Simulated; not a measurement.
Program: an electronic-structure code.

input.yaml

```yaml
crystal:
  lattice:
    - [0.0, 4.31, 4.31]
    - [4.31, 0.0, 4.31]
    - [4.31, 4.31, 0.0]
  atoms:
    - { symbol: Mg, position: [0.0020219, 0.0013849, 0.01592512] }
    - { symbol: O, position: [0.27760753, 0.27707132, 0.24476019] }
    - { symbol: Mg, position: [-0.05508739, -0.05599729, 0.44426381] }
    - { symbol: O, position: [0.24995382, 0.24879859, 0.74914406] }
    - { symbol: Mg, position: [0.00833072, 0.50549644, 0.00578182] }
    - { symbol: O, position: [0.26230901, 0.738608, 0.23887792] }
    - { symbol: Mg, position: [0.00202819, 0.51565016, 0.50169754] }
    - { symbol: O, position: [0.27762957, 0.74453683, 0.77732785] }
    - { symbol: Mg, position: [0.50605142, 0.00755628, 0.00591855] }
    - { symbol: O, position: [0.73935691, 0.26166975, 0.23899503] }
    - { symbol: Mg, position: [0.5163747, 0.0015518, 0.50183261] }
    - { symbol: O, position: [0.74527926, 0.27690427, 0.7771253] }
    - { symbol: Mg, position: [0.50770249, 0.50691556, 0.0071746] }
    - { symbol: O, position: [0.75853026, 0.75758407, 0.25792608] }
    - { symbol: Mg, position: [0.50606723, 0.50566679, 0.5077967] }
    - { symbol: O, position: [0.73933529, 0.73873683, 0.76191241] }
    - { symbol: Mg, position: [0.0836506, 0.08271768, 0.58296299] }
basis:
  ecutwfc: 420.0
kpoints:
  mp_grid: { grid: [2, 2, 2] }
hamiltonian:
  xc: lda
  pseudopotentials: { kind: paw, paw: { folder: soft_1 } }
scf:
  occupations: { method: fermi_dirac, width: 0.02 }
  lower_state_search: "off"
  max_iter: 91
neb:
  images: 5
  f_tol: 0.05
  initial_path: idpp
  max_iterations: 8
  spring: 10.0
  final_atoms:
    - { symbol: Mg, position: [0.05949042, 0.05952056, 0.05943492] }
    - { symbol: O, position: [0.24037165, 0.24021462, 0.24045324] }
    - { symbol: Mg, position: [-0.00507762, -0.0051907, 0.4893406] }
    - { symbol: O, position: [0.26175437, 0.26155705, 0.73595468] }
    - { symbol: Mg, position: [-0.00494694, 0.48921705, -0.00491484] }
    - { symbol: O, position: [0.26168087, 0.73584817, 0.26160718] }
    - { symbol: Mg, position: [-0.00747461, 0.49314439, 0.49351148] }
    - { symbol: O, position: [0.25265775, 0.7229842, 0.72341852] }
    - { symbol: Mg, position: [0.48933407, -0.00515049, -0.00501496] }
    - { symbol: O, position: [0.73593951, 0.26156004, 0.2617079] }
    - { symbol: Mg, position: [0.49333274, -0.00752627, 0.49346717] }
    - { symbol: O, position: [0.72310196, 0.25246763, 0.72334031] }
    - { symbol: Mg, position: [0.49334195, 0.49312331, -0.0074103] }
    - { symbol: O, position: [0.72334989, 0.72314472, 0.25271588] }
    - { symbol: Mg, position: [0.49282117, 0.49271478, 0.49281355] }
    - { symbol: O, position: [0.74801113, 0.74786673, 0.74803919] }
    - { symbol: Mg, position: [-0.07897484, -0.07901679, 0.9209394] }
  order_check: true
  optimiser: quickmin
```

Run as:

```bash
$ dft run input.yaml --threads 1 --pin off --max-ram 3072MiB --backend cpu --events-out ev --progress --plain --runs-dir out
```

Problem. Does this input run?

Solution. The program refused the input.

```
Error: YAML parse error: error: line 60 column 14: unknown variant `quickmin`, expected one of quadratic_models, fire, lbfgs
  --> <input>:60:14
   |
58 |     - { symbol: Mg, position: [-0.07897484, -0.07901679, 0.9209394] }
59 |   order_check: true
60 |   optimiser: quickmin
   |              ^ unknown variant `quickmin`, expected one of quadratic_models, fire, lbfgs
61 | checkpoint: { write: ck, compress: false, write_wavefunctions: false, write_ev…
```

The LDA path search behind this (17 atoms in its input) lasted 0.02 s of wall time on one thread of Arm Neoverse V2. The host was shared with other jobs. The program was a development build.
